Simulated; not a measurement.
# LiNbO3: the band gap up the ladder of functionals

One table from this session's results is given with a row withheld; the runs are named, their logs left out.

Program: an electronic-structure code. PAW datasets, plane waves. Spin-unpolarised throughout; all numbers are computed.

## The system as given

The cell was relaxed beforehand with r2SCAN.

The symmetry is R3c (No. 161, trigonal); conventional cell a = 5.137 Å, c = 13.885 Å, 10.58 Å³ an atom. Around Li lie 6 O at 2.05–2.24 Å; around Nb lie 6 O at 1.88–2.14 Å; around O lie 2 Nb at 1.88–2.14 Å and 2 Li at 2.05–2.24 Å.

Structure file:

```xyz
10
Lattice="2.5687 1.4830 4.6283 -2.5687 1.4830 4.6283 0.0000 -2.9661 4.6283" Properties=species:S:1:pos:R:3 pbc="T T T"
Li    0.0000    0.0000    3.9175
Li    0.0000    0.0000   10.8599
Nb    0.0000    0.0000    0.0018
Nb    0.0000    0.0000    6.9443
O    -0.6526   -1.4375    5.5055
O     1.5712    0.1536    5.5055
O    -0.9186    1.2839    5.5055
O    -1.6501   -0.1991    7.8197
O     0.6526    1.5286    7.8197
O     0.9975   -1.3294    7.8197
```

The first run:

File input.yaml:

```yaml
crystal:
  lattice:
    - [2.568695057, 1.4830367827, 4.6282789548]
    - [-2.568695057, 1.4830367827, 4.6282789548]
    - [0.0, -2.9660735653, 4.6282789548]
  atoms:
    - { symbol: Li, position: [0.2821406543, 0.2821406543, 0.2821406543] }
    - { symbol: Li, position: [0.7821406543, 0.7821406543, 0.7821406543] }
    - { symbol: Nb, position: [0.0001330698, 0.0001330698, 0.0001330698] }
    - { symbol: Nb, position: [0.5001330698, 0.5001330698, 0.5001330698] }
    - { symbol: O, position: [0.1079391202, 0.3619922078, 0.719609948] }
    - { symbol: O, position: [0.719609948, 0.1079391202, 0.3619922078] }
    - { symbol: O, position: [0.3619922078, 0.719609948, 0.1079391202] }
    - { symbol: O, position: [0.219609948, 0.8619922078, 0.6079391202] }
    - { symbol: O, position: [0.8619922078, 0.6079391202, 0.219609948] }
    - { symbol: O, position: [0.6079391202, 0.219609948, 0.8619922078] }
kpoints:
  mp_grid: { grid: [6, 6, 6] }
  band_path:
    path:
      - [[0.0, 0.0, 0.0], [-0.5, -0.5, -0.5], [-0.5, -0.2351166793055, -0.7648833206945]]
      - [[-0.2351166793055, 0.2351166793055, -0.5], [1.024068644052e-16, 6.706736794448e-17, -0.5], [0.0, 0.0, 0.0], [5.884566084962e-17, 0.3675583396528, -0.3675583396528]]
      - [[-0.3675583396528, 1.34134735889e-16, -0.6324416603472], [-0.5, 6.345574296756e-17, -0.5], [0.0, 0.0, 0.0]]
    npoints: 10
hamiltonian:
  xc: pbe
scf:
  occupations: { method: fermi_dirac, width: 0.02 }
  n_extra_bands: 6
output:
  forces: true
  stress: true
  eigenvalues: true
```

Run with:

```console
dft run input.yaml --threads 8 --pin off --max-ram 20275MiB --backend cpu --events-out ev --progress --plain --runs-dir out
```

Steps of the session up to this table: PBE bands along the symmetry lines; r2SCAN; HSE06; PBE+SOC at the same geometry; Single point with PBE0; Single point with LDA; G0W0 on PBE; DDH-PBE0 at the same geometry; Single point with r2SCAN0.

One of the session's tables, all rows but one given; the rest of the session is left out.

```
                     level  gap (eV)
                       PBE      3.59
                    r2SCAN      4.00
                     HSE06      5.03
                   PBE+SOC      3.55
                      PBE0         ?
                       LDA      3.53
G0W0@PBE (315 empty bands)      5.11
G0W0@PBE (580 empty bands)      5.15
                  DDH-PBE0      5.24
                   r2SCAN0      6.12
```

**Question.** Estimate the row for PBE0.

The run gave: gap (eV): 5.79. In the column «gap (eV)» it lies between DDH-PBE0 (5.24) and r2SCAN0 (6.12).

Meshes: PBE 6×6×6, r2SCAN 6×6×6, HSE06 4×4×4, PBE+SOC 6×6×6, PBE0 4×4×4, LDA 6×6×6, DDH-PBE0 4×4×4, r2SCAN0 4×4×4

The gap runs from 3.53 eV (LDA) to 6.12 eV (r2SCAN0). Against G0W0@PBE, PBE is short by 1.56 eV, at 70 % of it, and r2SCAN 78 %. PBE0 lies 0.76 eV above HSE06, which differs from it by screening the long-range exchange. Spin-orbit coupling changes the PBE gap by -0.04 eV, which is little. The G0W0 figures hold for the stated bands, cutoff and mesh and aren't extrapolated. All values are for fixed nuclei; lattice motion, which mostly narrows measured gaps, is not included.

Limits of these values: Warnings in the runs' records: stress exchange threshold loose, stress scf threshold loose.

Time and hardware: 10 timed runs behind this (inputs of 10 atoms) needed 2.1 s to 9.5 min of wall time each (median 42 s), on 8 threads of Arm Neoverse V2. For example: LDA single point, 2.1 s; PBE band structure, 3.3 s; r2SCAN single point, 3.9 s; PBE0 single point, 42 s; HSE06 single point, 42 s; r2SCAN0 single point, 59 s. The times give a sense of scale, and aren't a controlled comparison. The hosts were shared, so the times are rough. The program was a development build.
